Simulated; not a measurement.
# BaCu3: one candidate of a structure search, part 3 of 3

Aim: relax a trial structure of BaCu3 and see where it ends.

DFT PBE, scalar-relativistic, plane waves, PAW.

### Step 4. Coarse relaxation, continued

The end of the coarse run is made exact in the group found at a tolerance of 0.06 Å and reduced to its primitive cell.

File input.yaml:

```yaml
crystal:
  lattice:
    - [3.8901742836, 0.0, 0.0]
    - [-1.9450871418, 3.3689897547, 0.0]
    - [0.0, 0.0, 7.0515716474]
  atoms:
    - { symbol: Ba, position: [0.0, 0.0, 0.0] }
    - { symbol: Cu, position: [0.0, 0.0, 0.5] }
    - { symbol: Cu, position: [0.6666666667, 0.3333333333, 0.3315468811] }
    - { symbol: Cu, position: [0.6666666667, 0.3333333333, 0.6684531189] }
basis:
  ecutwfc: 420
kpoints:
  mp_grid: { grid: [6, 6, 4] }
hamiltonian:
  xc: pbe
scf:
  occupations: { method: gaussian, width: 0.1 }
  lower_state_search: "off"
output:
  forces: true
  stress: true
  eigenvalues: true
relax:
  adjacent_minimum: "off"
  f_tol: 0.04
  max_steps: 70
  cell: { stress_tol: 0.4 }
```

The run is started by

```sh
dft run input.yaml --threads 1 --pin off --max-ram 2048MiB --backend cpu --events-out ev --progress --plain --runs-dir out
```

Log, cut to the lines that bear on the results:

```text
[...]
relax step   5: F+E_penalty+E_count = -25823.50861871 eV  Δ(F+E_penalty+E_count) = -2.165e-4 eV  max|allowed force component| = 3.559e-2 eV/Å  Δτ_max = 0.0000 Å  P = -0.094 GPa  Ω = 93.635 Å³  stress off target by 1.13e-1 GPa  SCF on the basis re-selected at this cell (its energy is not [...]
SCF converged after 6 iterations
Free energy (F): -25823.508619 eV
[...]
E sigma→0 (E₀):  -25823.503656 eV
[...]
    - [-1.9734915668680828, 3.418187662124232, -7.374299961019448e-20]
    - [-1.451849498192401e-33, -1.5435014146791112e-19, 6.9402548205360794]
  atoms:
    - { symbol: Ba, position: [-2.7755575615628914e-17, -1.491983325298367e-33, -1.4566435517750896e-34] }
    - { symbol: Cu, position: [-2.7755575615628914e-17, 3.538896272811546e-33, 0.5] }
    - { symbol: Cu, position: [0.6666666666666666, 0.3333333333333333, 0.3306385552023414] }
    - { symbol: Cu, position: [0.6666666666666666, 0.3333333333333333, 0.6693614447976587] }
```

Run time: 12 s. Hardware: 1 thread of AMD EPYC 9R45 (Zen 5), shared host; peak memory 0.44 GiB.

### Step 5. Relaxation on the finer mesh

The end of the coarse run is made exact in the group found at a tolerance of 0.06 Å and reduced to its primitive cell.

File input.yaml:

```yaml
crystal:
  lattice:
    - [3.9469831337, 0.0, 0.0]
    - [-1.9734915669, 3.4181876621, 0.0]
    - [0.0, 0.0, 6.9402548205]
  atoms:
    - { symbol: Ba, position: [0.0, 0.0, 0.0] }
    - { symbol: Cu, position: [0.0, 0.0, 0.5] }
    - { symbol: Cu, position: [0.6666666667, 0.3333333333, 0.3306385552] }
    - { symbol: Cu, position: [0.6666666667, 0.3333333333, 0.6693614448] }
basis:
  ecutwfc: 420
kpoints:
  mp_grid: { grid: [12, 12, 8] }
hamiltonian:
  xc: pbe
scf:
  occupations: { method: gaussian, width: 0.1 }
output:
  forces: true
  stress: true
  eigenvalues: true
  write_density: true
  write_potential: true
  elf: true
  volumetric_format: npy
relax:
  adjacent_minimum: "off"
  f_tol: 0.01
  max_steps: 80
  cell: { stress_tol: 0.05 }
```

The run is started by

```sh
dft run input.yaml --threads 1 --pin off --max-ram 2048MiB --backend cpu --events-out ev --progress --plain --runs-dir out
```

Log:

```text
Warning: RAYON_NUM_THREADS=1 ignored (pool sized by the plan → 1); use --threads N
Engine: dft, x86_64-unknown-linux-gnu
Pseudopotentials: kind: paw
Pseudopotential: Ba, paw, valence charge 10, recommended cutoff 420 eV (normal), Ba.paw
Pseudopotential: Cu, paw, valence charge 19, recommended cutoff 420 eV (normal), Cu.paw
Functional definition: PBE
  parameter kappa = 0.804
  parameter beta = 0.06672455060314922
  exchange = pbe_x(kappa = kappa, mu = beta*pi^2/3)
  correlation = pbe_c(beta = beta)
Crystal: 4 atoms, lattice volume = 93.635 Å³
Basis set: ecut = 420 eV, 1835 PW (Γ), exchange–correlation on 54×54×96 points (8 copies of the dense FFT grid, shifted against one another)
Bands: 41, of which v1, the nominal top of the filled ones, is band 34 counted from 1 (33 counted from 0)
Symmetry: 12 space group operations
Space group: P-6m2 (ITA 187), of the structure as read, at distance tolerance 4.5e-5 Å
k-points: 95 of 1152 (time reversal used)
Non-local potential: Ba, projectors of the file, l = 0: 3, l = 1: 2, l = 2: 2, l = 3: 2
Non-local potential: Cu, projectors of the file, l = 0: 3, l = 1: 2, l = 2: 3, l = 3: 1
PAW form: soft (Blöchl's): semilocal exchange-correlation on the pseudo side does not see the compensation charge
PAW one-centre angular grid: Ba, 194 points (default); XC on 64 Gauss nodes
PAW one-centre angular grid: Cu, 590 points (default); XC on 64 Gauss nodes
Initial density: superposition of atomic densities (neutral atoms: chi_scale 0, normalization atom), corrected by the library's trained network
Initial wavefunctions: pseudopotential atomic-orbital guess
Functional: x = pbe(κ = 0.804, μ = 0.2195149727645171), c = pbe(β = 0.06672455060314922)
SCF iter   1: F=—  HF=-25823.497903 eV  |F-HF|=—  |Δ(HF+E_count)|=         —  Δρ=5.27e-3  dr2=8.16e-2  ethr=1.77e-3  ⟨swp⟩=10.0  Hψ=19743  notcnv=0
preconditioner: auto → LDOS  [metal: Δε(μ)=0.029 eV  Ē_g=7.165 eV  σ=0.100 eV  W_gap=0.16  n_scr=34 (ndim 8)  ℏωp=24.6 eV  f_vac=0.025  D(μ)=1.88/eV (n_scr^D=10)  β→1.0]
SCF iter   2: F=—  HF=-25823.488304 eV  |F-HF|=—  |Δ(HF+E_count)|=   9.60e-3  Δρ=4.62e-3  dr2=1.70e-2  ethr=1.22e-4  ⟨swp⟩=2.0  Hψ=6350  notcnv=0  defer=194
SCF iter   3: F=—  HF=-25823.491722 eV  |F-HF|=—  |Δ(HF+E_count)|=   3.42e-3  Δρ=7.08e-3  dr2=3.30e-2  ethr=2.53e-5  ⟨swp⟩=2.0  Hψ=7199  notcnv=0  defer=194
SCF iter   4: F=—  HF=-25823.486232 eV  |F-HF|=—  |Δ(HF+E_count)|=   5.49e-3  Δρ=9.18e-4  dr2=7.74e-4  ethr=2.53e-5  ⟨swp⟩=2.0  Hψ=5517  notcnv=0  defer=194
SCF iter   5: F=—  HF=-25823.486166 eV  |F-HF|=—  |Δ(HF+E_count)|=   6.56e-5  Δρ=5.68e-4  dr2=2.10e-4  ethr=1.16e-6  ⟨swp⟩=2.0  Hψ=7165  notcnv=0  defer=179
SCF iter   6: F=—  HF=-25823.486147 eV  |F-HF|=—  |Δ(HF+E_count)|=   1.86e-5  Δρ=1.75e-4  dr2=2.53e-5  ethr=3.14e-7  ⟨swp⟩=2.0  Hψ=5522  notcnv=0  defer=179
SCF iter   7: F=—  HF=-25823.486163 eV  |F-HF|=—  |Δ(HF+E_count)|=   1.59e-5  Δρ=7.98e-5  dr2=5.26e-6  ethr=3.77e-8  ⟨swp⟩=2.1  Hψ=6258  notcnv=0  defer=179
SCF iter   8: F=-25823.486164 eV  HF=-25823.486164 eV  |F-HF|=2.56e-8  |Δ(HF+E_count)|=   2.36e-7  Δρ=8.92e-6  dr2=4.91e-8  ethr=1.49e-10  ⟨swp⟩=15.4  Hψ=34181  notcnv=0
SCF 1 converged in 8 iterations: F = -25823.486164 eV  dr2 = 4.91e-8
relax step   1: F+E_penalty+E_count = -25823.48616364 eV  Δ(F+E_penalty+E_count) = +0.000e0 eV  max|allowed force component| = 3.412e-3 eV/Å  Δτ_max = 0.0000 Å  P = +0.104 GPa  Ω = 93.635 Å³  (8 SCF iters, dr2 threshold 1.00e-7 eV, accepted)
Crystal: 4 atoms, lattice volume = 93.864 Å³
Basis set: ecut = 420 eV, 1859 PW (Γ), exchange–correlation on 54×54×96 points (8 copies of the dense FFT grid, shifted against one another)
Initial density: handed on by an earlier stage of this run
Initial wavefunctions: those handed on with the density
iter 1 solved again at ethr=1.42e-6 eV; its pass at ethr=3.10e-3 eV (dr2=9.48e-4 eV) is discarded
SCF iter   1: F=—  HF=-25823.487624 eV  |F-HF|=—  |Δ(HF+E_count)|=         —  Δρ=1.11e-3  dr2=1.01e-3  ethr=1.42e-6  ⟨swp⟩=3.0  Hψ=20503  notcnv=0
preconditioner: auto → LDOS  [metal: Δε(μ)=0.007 eV  Ē_g=7.088 eV  σ=0.100 eV  W_gap=0.04  n_scr=34 (ndim 8)  ℏωp=24.5 eV  f_vac=0.030  D(μ)=2.11/eV (n_scr^D=10)  β→1.0]
SCF iter   2: F=—  HF=-25823.488261 eV  |F-HF|=—  |Δ(HF+E_count)|=   6.37e-4  Δρ=2.86e-3  dr2=4.77e-3  ethr=1.42e-6  ⟨swp⟩=2.0  Hψ=7092  notcnv=0  recentre
SCF iter   3: F=—  HF=-25823.487503 eV  |F-HF|=—  |Δ(HF+E_count)|=   7.58e-4  Δρ=8.11e-4  dr2=5.36e-4  ethr=1.42e-6  ⟨swp⟩=2.0  Hψ=7091  notcnv=0
SCF iter   4: F=—  HF=-25823.487416 eV  |F-HF|=—  |Δ(HF+E_count)|=   8.63e-5  Δρ=1.17e-4  dr2=1.07e-5  ethr=8.00e-7  ⟨swp⟩=2.0  Hψ=6618  notcnv=0
SCF iter   5: F=—  HF=-25823.487413 eV  |F-HF|=—  |Δ(HF+E_count)|=   3.35e-6  Δρ=6.19e-5  dr2=2.42e-6  ethr=1.60e-8  ⟨swp⟩=2.1  Hψ=7022  notcnv=0
SCF iter   6: F=—  HF=-25823.487413 eV  |F-HF|=—  |Δ(HF+E_count)|=   2.56e-7  Δρ=2.78e-5  dr2=6.32e-7  ethr=3.60e-9  ⟨swp⟩=2.1  Hψ=6731  notcnv=0
SCF iter   7: F=-25823.487413 eV  HF=-25823.487413 eV  |F-HF|=2.59e-8  |Δ(HF+E_count)|=   1.25e-7  Δρ=7.60e-6  dr2=6.63e-8  ethr=5.97e-10  ⟨swp⟩=11.1  Hψ=29866  notcnv=0
SCF 2 converged in 7 iterations: F = -25823.487413 eV  dr2 = 6.63e-8
relax step   2: F+E_penalty+E_count = -25823.48741325 eV  Δ(F+E_penalty+E_count) = -1.250e-3 eV  max|allowed force component| = 1.460e-2 eV/Å  Δτ_max = 0.0051 Å  P = -0.053 GPa  Ω = 93.864 Å³  energy of the carried Pulay correction = -6.283e-5 eV  (7 SCF iters, dr2 threshold 4.00e-7 eV, accepted)
Crystal: 4 atoms, lattice volume = 93.536 Å³
iter 1 solved again at ethr=5.86e-6 eV; its pass at ethr=3.10e-3 eV (dr2=3.92e-3 eV) is discarded
SCF iter   1: F=—  HF=-25823.488434 eV  |F-HF|=—  |Δ(HF+E_count)|=         —  Δρ=1.55e-3  dr2=4.02e-3  ethr=5.86e-6  ⟨swp⟩=2.9  Hψ=19987  notcnv=0
preconditioner: auto → LDOS  [metal: Δε(μ)=0.009 eV  Ē_g=7.067 eV  σ=0.100 eV  W_gap=0.05  n_scr=34 (ndim 8)  ℏωp=24.6 eV  f_vac=0.028  D(μ)=2.22/eV (n_scr^D=22)  β→1.0]
SCF iter   2: F=—  HF=-25823.489789 eV  |F-HF|=—  |Δ(HF+E_count)|=   1.35e-3  Δρ=4.22e-3  dr2=1.13e-2  ethr=5.86e-6  ⟨swp⟩=2.0  Hψ=6740  notcnv=0  recentre
SCF iter   3: F=—  HF=-25823.488117 eV  |F-HF|=—  |Δ(HF+E_count)|=   1.67e-3  Δρ=1.22e-3  dr2=1.28e-3  ethr=5.86e-6  ⟨swp⟩=2.0  Hψ=7065  notcnv=0
SCF iter   4: F=—  HF=-25823.487931 eV  |F-HF|=—  |Δ(HF+E_count)|=   1.86e-4  Δρ=1.42e-4  dr2=2.47e-5  ethr=1.91e-6  ⟨swp⟩=2.0  Hψ=6529  notcnv=0
SCF iter   5: F=—  HF=-25823.487917 eV  |F-HF|=—  |Δ(HF+E_count)|=   1.41e-5  Δρ=1.26e-4  dr2=8.97e-6  ethr=3.69e-8  ⟨swp⟩=2.5  Hψ=7113  notcnv=0
SCF iter   6: F=—  HF=-25823.487916 eV  |F-HF|=—  |Δ(HF+E_count)|=   1.04e-6  Δρ=2.02e-5  dr2=3.94e-7  ethr=1.34e-8  ⟨swp⟩=2.0  Hψ=6145  notcnv=0
SCF iter   7: F=—  HF=-25823.487916 eV  |F-HF|=—  |Δ(HF+E_count)|=   9.68e-8  Δρ=1.16e-5  dr2=1.30e-7  ethr=5.87e-10  ⟨swp⟩=2.0  Hψ=6978  notcnv=0
SCF iter   8: F=-25823.487916 eV  HF=-25823.487916 eV  |F-HF|=3.27e-8  |Δ(HF+E_count)|=   1.05e-8  Δρ=6.61e-6  dr2=2.67e-8  ethr=8.57e-11  ⟨swp⟩=10.1  Hψ=27266  notcnv=0
SCF 3 converged in 8 iterations: F = -25823.487916 eV  dr2 = 2.67e-8
relax step   3: F+E_penalty+E_count = -25823.48791573 eV  Δ(F+E_penalty+E_count) = -5.025e-4 eV  max|allowed force component| = 6.123e-3 eV/Å  Δτ_max = 0.0004 Å  P = -0.030 GPa  Ω = 93.536 Å³  energy of the carried Pulay correction = +7.529e-6 eV  (8 SCF iters, dr2 threshold 5.74e-8 eV, accepted)
Initial wavefunctions: pseudopotential atomic-orbital guess (no wavefunctions were taken with the density)
iter 1 solved again at ethr=2.50e-8 eV; its pass at ethr=3.10e-3 eV (dr2=1.68e-5 eV) is discarded
SCF iter   1: F=—  HF=-25823.487271 eV  |F-HF|=—  |Δ(HF+E_count)|=         —  Δρ=2.55e-4  dr2=1.30e-6  ethr=2.50e-8  ⟨swp⟩=4.6  Hψ=32352  notcnv=0
preconditioner: auto → LDOS  [metal: Δε(μ)=0.012 eV  Ē_g=7.085 eV  σ=0.100 eV  W_gap=0.07  n_scr=34 (ndim 8)  ℏωp=24.6 eV  f_vac=0.028  D(μ)=2.16/eV (n_scr^D=10)  β→1.0]
SCF iter   2: F=—  HF=-25823.487903 eV  |F-HF|=—  |Δ(HF+E_count)|=   6.32e-4  Δρ=1.12e-5  dr2=1.36e-7  ethr=1.94e-9  ⟨swp⟩=2.0  Hψ=6819  notcnv=0
SCF iter   3: F=—  HF=-25823.487903 eV  |F-HF|=—  |Δ(HF+E_count)|=   1.12e-8  Δρ=1.58e-5  dr2=1.33e-7  ethr=2.04e-10  ⟨swp⟩=2.0  Hψ=7014  notcnv=0
SCF iter   4: F=—  HF=-25823.487903 eV  |F-HF|=—  |Δ(HF+E_count)|=   2.52e-8  Δρ=2.16e-6  dr2=4.30e-9  ethr=1.98e-10  ⟨swp⟩=2.0  Hψ=6857  notcnv=0
SCF iter   5: F=—  HF=-25823.487903 eV  |F-HF|=—  |Δ(HF+E_count)|=  7.68e-10  Δρ=6.43e-7  dr2=6.58e-10  ethr=6.41e-12  ⟨swp⟩=2.5  Hψ=7105  notcnv=0
SCF iter   6: F=—  HF=-25823.487903 eV  |F-HF|=—  |Δ(HF+E_count)|=  5.82e-11  Δρ=4.71e-7  dr2=1.76e-10  ethr=1.00e-12  ⟨swp⟩=2.0  Hψ=6460  notcnv=0
SCF iter   7: F=—  HF=-25823.487903 eV  |F-HF|=—  |Δ(HF+E_count)|=    0.00e0  Δρ=4.92e-7  dr2=1.63e-10  ethr=1.00e-12  ⟨swp⟩=2.0  Hψ=5382  notcnv=0
SCF iter   8: F=-25823.487903 eV  HF=-25823.487903 eV  |F-HF|=5.09e-11  |Δ(HF+E_count)|=  2.18e-11  Δρ=2.32e-7  dr2=3.69e-11  ethr=1.00e-12  ⟨swp⟩=5.6  Hψ=19052  notcnv=0
SCF 4 converged in 8 iterations: F = -25823.487903 eV  dr2 = 3.69e-11
relax step   4: F+E_penalty+E_count = -25823.48790315 eV  Δ(F+E_penalty+E_count) = +1.258e-5 eV  max|allowed force component| = 6.063e-3 eV/Å  Δτ_max = 0.0000 Å  P = -0.029 GPa  Ω = 93.536 Å³  stress off target by 3.24e-2 GPa  SCF on the basis re-selected at this cell (its energy is not comparable with the rows above)  (8 SCF iters)
basis re-selected at this cell: Δ(F+E_penalty+E_count) = +1.258e-5 eV, ΔP = +0.000 GPa vs the last step (what re-selecting the basis moved, of the pressure what is left beyond the Pulay correction that the steps carried, after the strain that the cell walked since its last selection, with what the two solves' SCF thresholds leave and, on support functions, any second-order correction that the steps lacked; it is no measure of the basis error at this ecutwfc). This SCF's stress stands 3.24e-2 GPa from its target on what of the cell is left free (relax.cell.stress_tol is 5.00e-2 GPa) and its largest allowed force component is 6.06e-3 eV/Å (relax.f_tol is 1.00e-2 eV/Å): within both
SCF converged after 8 iterations
Free energy (F): -25823.487903 eV
Harris-Foulkes:  -25823.487903 eV  (|F-HF|=5.09e-11)
Internal energy: -25823.477114 eV  (E = F + TS)
E sigma→0 (E₀):  -25823.482509 eV
Entropy (-TS):   -0.010789 eV (-2.697 meV/atom)
Fermi energy:    9.759351 eV
--- Per-component energies (eV) ---
  E_band       = -1487.946404
  E_kinetic    = 1068.434344
  E_local      = -19120.042740  (includes V_loc(G=0)·N_el)
  E_nonlocal   = 1234.220056
  E_hartree    = 8606.242144
  E_xc         = -432.619991
  E_vxc        = -476.689799  (∫ρ·V_xc dr)
  E_paw        = -10222.573123  (= ΣΔE_a)
  E_vpaw       = -1406.352276  (= ΣTr[D̂ρ^β])
  E_aug_tail   = 0.000742  (compensation charges beyond the density's cutoff)
  E_ewald      = -6957.138547
  E_smearing   = -0.010789  (= −TS)
  E_closure    = 0.000000  (closes the sum)
  Σ components = -25823.487903   (vs F -25823.487903, Δ=0.00e0)
--- Forces (eV/Å), atoms counted from 1 ---
  atom   1  Ba     0.00000000    -0.00000000     0.00000000
  atom   2  Cu     0.00000000     0.00000000     0.00000000
  atom   3  Cu     0.00000000    -0.00000000     0.00606253
  atom   4  Cu     0.00000000    -0.00000000    -0.00606253
  max |Σ_I F_I| component: 5.55e-17 eV/Å
--- Stress (GPa, compression-positive) ---
       -0.027357       0.000000       0.000000
        0.000000      -0.027357       0.000000
        0.000000       0.000000      -0.032399
  P = ⅓ Tr σ = -0.0290 GPa (-0.290 kbar)
--- Band table (eV; the first three rows and the last of 95) ---
  k-point 0: bands = ["-102.4380", "-102.4309", "-102.2187", "-59.9185", "-59.8498", "-59.7833", "-59.7833", "-59.7746", "-59.7746", "-59.6027", "-59.6027", "-59.5938", "-18.2495", "-3.5422", "-3.0182", "-3.0182", "3.6353", "6.4266", "6.5085", "6.5085", "6.8664", "6.8664", "7.1556", "7.2710", "7.2710", "7.4521", "7.7017", "7.7017", "8.0254", "8.0254", "8.3369", "8.3369", "8.6369", "8.9277", "12.2937", "12.2937", "12.9727", "14.7411", "14.7411", "15.0089", "15.4215"]
  k-point 1: bands = ["-102.4380", "-102.4309", "-102.2187", "-59.9186", "-59.8498", "-59.7833", "-59.7833", "-59.7746", "-59.7746", "-59.6027", "-59.6027", "-59.5938", "-18.2494", "-3.5451", "-3.0182", "-3.0182", "3.6894", "6.4393", "6.5088", "6.5088", "6.8697", "6.8697", "7.0469", "7.2657", "7.2657", "7.4670", "7.7036", "7.7036", "8.0261", "8.0261", "8.2479", "8.3355", "8.3355", "9.3848", "12.3081", "12.3081", "12.8648", "14.6423", "14.6423", "14.9958", "15.6200"]
  k-point 2: bands = ["-102.4380", "-102.4309", "-102.2187", "-59.9186", "-59.8498", "-59.7833", "-59.7833", "-59.7746", "-59.7746", "-59.6027", "-59.6027", "-59.5938", "-18.2494", "-3.5520", "-3.0182", "-3.0182", "3.8330", "6.4696", "6.5096", "6.5096", "6.7676", "6.8776", "6.8776", "7.2535", "7.2535", "7.4719", "7.7072", "7.7072", "7.9231", "8.0281", "8.0281", "8.3323", "8.3323", "9.9186", "12.3448", "12.3448", "12.6273", "14.4435", "14.4435", "14.9865", "16.0996"]
  k-point 94: bands = ["-102.4378", "-102.4309", "-102.2188", "-59.9196", "-59.8495", "-59.7847", "-59.7812", "-59.7766", "-59.7747", "-59.6040", "-59.6015", "-59.5922", "-18.0959", "-3.8543", "-3.8128", "-3.2781", "5.8329", "6.3141", "6.6724", "6.8286", "7.0265", "7.1226", "7.2641", "7.2887", "7.3821", "7.6374", "7.6830", "7.7909", "7.9307", "8.0610", "8.2813", "8.4013", "9.2007", "9.5444", "10.1198", "11.0500", "11.4066", "11.6609", "13.9543", "14.4282", "14.5950"]
--- Relaxed structure (3 steps of the walk, 3 accepted, 1 SCFs on fresh bases) ---
  F+E_penalty+E_count = -25823.48790315 eV   max|allowed force component| = 6.063e-3 eV/Å   (the final SCF, on the basis selected at the relaxed cell)
  cell:  # Å, volume = 93.5362 Å³
    - [3.928511522691413, 2.8732364432644895e-11, 0.0]
    - [-1.9642557613705895, 3.4021907776962843, 0.0]
    - [0.0, 0.0, 6.99830931963149]
  atoms:
    - { symbol: Ba, position: [-2.775557561562892e-17, -8.510231077054086e-34, 1.9527420111488698e-21] }
    - { symbol: Cu, position: [-2.775557561562892e-17, 6.796446612016649e-34, 0.5000000000000001] }
    - { symbol: Cu, position: [0.6666666666666667, 0.33333333333333337, 0.3313133128905038] }
    - { symbol: Cu, position: [0.6666666666666667, 0.33333333333333337, 0.6686866871094965] }
```

Run time: 45 s. Hardware: 1 thread of AMD EPYC 9R45 (Zen 5), shared host; peak memory 0.62 GiB.

Relaxation path:

```
step  energy from step 1 (eV/cell)  largest force component (eV/Å)  pressure (GPa)  volume (Å³)
   1                        0.0000                          0.0034            0.10        93.63
   2                       -0.0012                          0.0146           -0.05        93.86
   3                       -0.0018                          0.0061           -0.03        93.54
   4                       -0.0017                          0.0061           -0.03        93.54
```

Step 1 is the start. Step 4 repeats the geometry before it on a plane-wave basis chosen anew for that cell, so its energy need not be comparable with the rows above.

|  | before | after | change |
| --- | --- | --- | --- |
| a (Å) | 3.947 | 3.929 | -0.5 % |
| b (Å) | 3.947 | 3.929 | -0.5 % |
| c (Å) | 6.940 | 6.998 | +0.8 % |
| volume (Å³/atom) | 23.41 | 23.38 | -0.1 % |
| shortest distance (Å) | 2.351 | 2.361 | +0.4 % |
| space group (0.01 Å) | P-6m2 | P-6m2 | same |

Forces and stress were held to the start's 12 operations: a distortion of lower symmetry was not tested.

Density in a lattice plane of the grid's cell (edges 3.93 and 7.00 Å, at 0.000 of the third edge), which holds Ba and Cu.

Ten even steps from '0' (0.05 e/Å³) to '9' (63.56 e/Å³):
```
00000000000000
00000000000000
00000000000000
00000000000000
00000000000000
00000000000000
00000000000000
00000000000000
32000000000002
94000000000004
32000000000002
00000000000000
00000000000000
00000000000000
00000000000000
00000000000000
00000000000000
00000000000000
00000000000000
00000000000000
```
Columns run along the first of these edges and rows up along the second, over one cell in 14 and 20 even steps from the bottom left corner. Atoms in the plane (fractional): Ba at (1.00, 0.00), Cu at (1.00, 0.50).

ELF in the same plane.

Ten even steps from ' ' (0.04) to '@' (0.92):
```
..--%%@@##::      ::##@@%%--
%%@@@@##==..  ..  ..==##@@@@
%%##**--......::......--**##
....    ..::::--::::..    ..
      ..::::::::::::::..    
....::::::::......::::::::..
......::::..........::::....
::......::::......::::......
**==::....::......::....::==
@@##::....::::..::::....::##
**==::....::......::....::==
::......::::......::::......
......::::..........::::....
....::::::::......::::::::..
      ..::::::::::::::..    
....    ..::::--::::..    ..
%%##**--......::......--**##
%%@@@@##==..  ..  ..==##@@@@
..--%%@@##::      ::##@@%%--
    **@@##--      --##@@**  
```
Columns run along the first of these edges and rows up along the second, over one cell in 14 and 20 even steps from the bottom left corner. Atoms in the plane (fractional): Ba at (1.00, 0.00), Cu at (1.00, 0.50).

Both are smooth fields of the valence electrons: close to the nuclei they are not physical.

Maxima of ELF outside the ion cores: 0.45 beside Cu, off the lines to its neighbours, 1.5 Å from Cu.

### Step 6. Outcome

This closing draws on all 3 parts. Changes of volume or cell count from the first structure of part 1.

| quantity | value |
| --- | --- |
| symmetry at the end (tolerance 0.05 Å) | space group P-6m2 (No. 187) |
| conventional cell | a = 3.929 Å, b = 3.929 Å, c = 6.998 Å, α = 90.00°, β = 90.00°, γ = 120.00° |
| volume | 23.38 Å³/atom |
| energy over the elements | +0.40 eV/atom |
| gap on the mesh | none (metal) |

In words: The space group P-6m2 (No. 187) is kept, and the volume per atom grows by 14.5 % from the first guess. With a positive formation energy it can't be a ground state. No finished test with a distortion of lower symmetry is shown, so the end may be a saddle point.
